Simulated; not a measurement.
# CrPbO3: a trial structure relaxed

Where does CrPbO3 go from the start given, structure listed in a database for this formula (Pm-3m, No. 221)?

Method: DFT PBE, scalar-relativistic, plane waves, PAW.

### Step 1. The system as given

Symmetry: Pm-3m, No. 221, cubic system. Conventional cell: a = 3.917 Å, b = 3.917 Å, c = 3.917 Å, α = 90.00°, β = 90.00°, γ = 90.00°. Cr (site symmetry m-3m) is surrounded by 6 O at 1.96 Å. Pb (site symmetry m-3m) is surrounded by 12 O at 2.77 Å. O (site symmetry 4/mmm) has 2 Cr at 1.96 Å and 4 Pb at 2.77 Å as nearest neighbours.

Coordinates:

```cif
data_structure
_symmetry_space_group_name_H-M 'Pm-3m'
_symmetry_Int_Tables_number 221
_cell_length_a 3.9171
_cell_length_b 3.9171
_cell_length_c 3.9171
_cell_angle_alpha 90.000
_cell_angle_beta 90.000
_cell_angle_gamma 90.000
_cell_volume 60.10
loop_
_atom_site_label
_atom_site_type_symbol
_atom_site_symmetry_multiplicity
_atom_site_Wyckoff_symbol
_atom_site_fract_x
_atom_site_fract_y
_atom_site_fract_z
_atom_site_occupancy
Cr1 Cr 1 a 0.00000 0.00000 0.00000 1
Pb1 Pb 1 b 0.50000 0.50000 0.50000 1
O1 O 3 d 0.00000 0.00000 0.50000 1
```

### Step 2. Quick check of gap, pressure and forces

Contents of input.yaml:

```yaml
crystal:
  lattice:
    - [3.917057, 0.0, 0.0]
    - [0.0, 3.917057, 0.0]
    - [0.0, 0.0, 3.917057]
  atoms:
    - { symbol: Cr, position: [0.0, 0.0, 0.0], spin: 3.0 }
    - { symbol: Pb, position: [0.5, 0.5, 0.5] }
    - { symbol: O, position: [0.0, 0.0, 0.5] }
    - { symbol: O, position: [0.0, 0.5, 0.0] }
    - { symbol: O, position: [0.5, 0.0, 0.0] }
basis:
  ecutwfc: 420
kpoints:
  mp_grid: { grid: [6, 6, 6] }
hamiltonian:
  xc: pbe
scf:
  occupations: { method: gaussian, width: 0.1 }
  lower_state_search: "off"
output:
  forces: true
  stress: true
  eigenvalues: true
  populations: true
magnetization:
  spin_polarized: true
```

Started as:

```bash
$ dft run input.yaml --threads 1 --pin off --max-ram 2560MiB --backend cpu --events-out ev --progress --plain --runs-dir out
```

Output, cut to the lines that bear on the results:

```text
Warning: RAYON_NUM_THREADS=1 ignored (pool sized by the plan → 1); use --threads N
[...]
Pseudopotentials: kind: paw
Pseudopotential: Cr, paw, valence charge 14, recommended cutoff 420 eV (normal), Cr.paw
Pseudopotential: Pb, paw, valence charge 14, recommended cutoff 420 eV (normal), Pb.paw
Pseudopotential: O, paw, valence charge 6, recommended cutoff 420 eV (normal), O.paw
Functional definition: PBE
[...]
Crystal: 5 atoms, lattice volume = 60.101 Å³
Basis set: ecut = 420 eV, 1189 PW (Γ), exchange–correlation on 54×54×54 points (8 copies of the dense FFT grid, shifted against one another)
Bands: 30, of which v1, the nominal top of the filled ones, is band 23 counted from 1 (22 counted from 0)
Symmetry: 48 space group operations
[...]
  atom   1  Cr    -0.00000000    -0.00000000    -0.00000000
  atom   2  Pb     0.00000000     0.00000000     0.00000000
  atom   3  O      0.00000000    -0.00000000     0.00000000
  atom   4  O      0.00000000     0.00000000     0.00000000
  atom   5  O      0.00000000    -0.00000000    -0.00000000
[...]
--- Stress (GPa, compression-positive) ---
       -4.851828       0.000000       0.000000
        0.000000      -4.851828       0.000000
        0.000000       0.000000      -4.851828
  P = ⅓ Tr σ = -4.8518 GPa (-48.518 kbar)
--- Band table (eV; the first three rows and the last of 40) ---
[...]
--- Löwdin populations: 5 sites ---
  site symbol       q [e]    m [muB]
     0     Cr     12.7324     2.0022
     1     Pb     13.0189     0.0385
     2      O      6.6863    -0.0239
     3      O      6.6863    -0.0239
     4      O      6.6863    -0.0239
  spilling = 0.004124 (of n_electrons = 46.000000)
```

Wall time 8 s (1 thread of Arm Neoverse V1, shared host); peak memory 0.36 GiB.

Per atom:

| atom | moment in the atom's sphere (μB) | Löwdin electrons |
| --- | --- | --- |
| Cr1 | 1.73 | 12.73 |
| Pb2 | -0.01 | 13.02 |
| O3 | -0.03 | 6.69 |
| O4 | -0.03 | 6.69 |
| O5 | -0.03 | 6.69 |

The Löwdin counts miss 0.19 of the 46 electrons, which the atomic orbitals do not span, so they are no charges.

From the probe: pressure -4.9 GPa, largest force 0.00 eV/Å, gap on this mesh none (metal). Stress or forces are large, so a loose relaxation on a coarse mesh comes first.

[end of part 1 of 3]
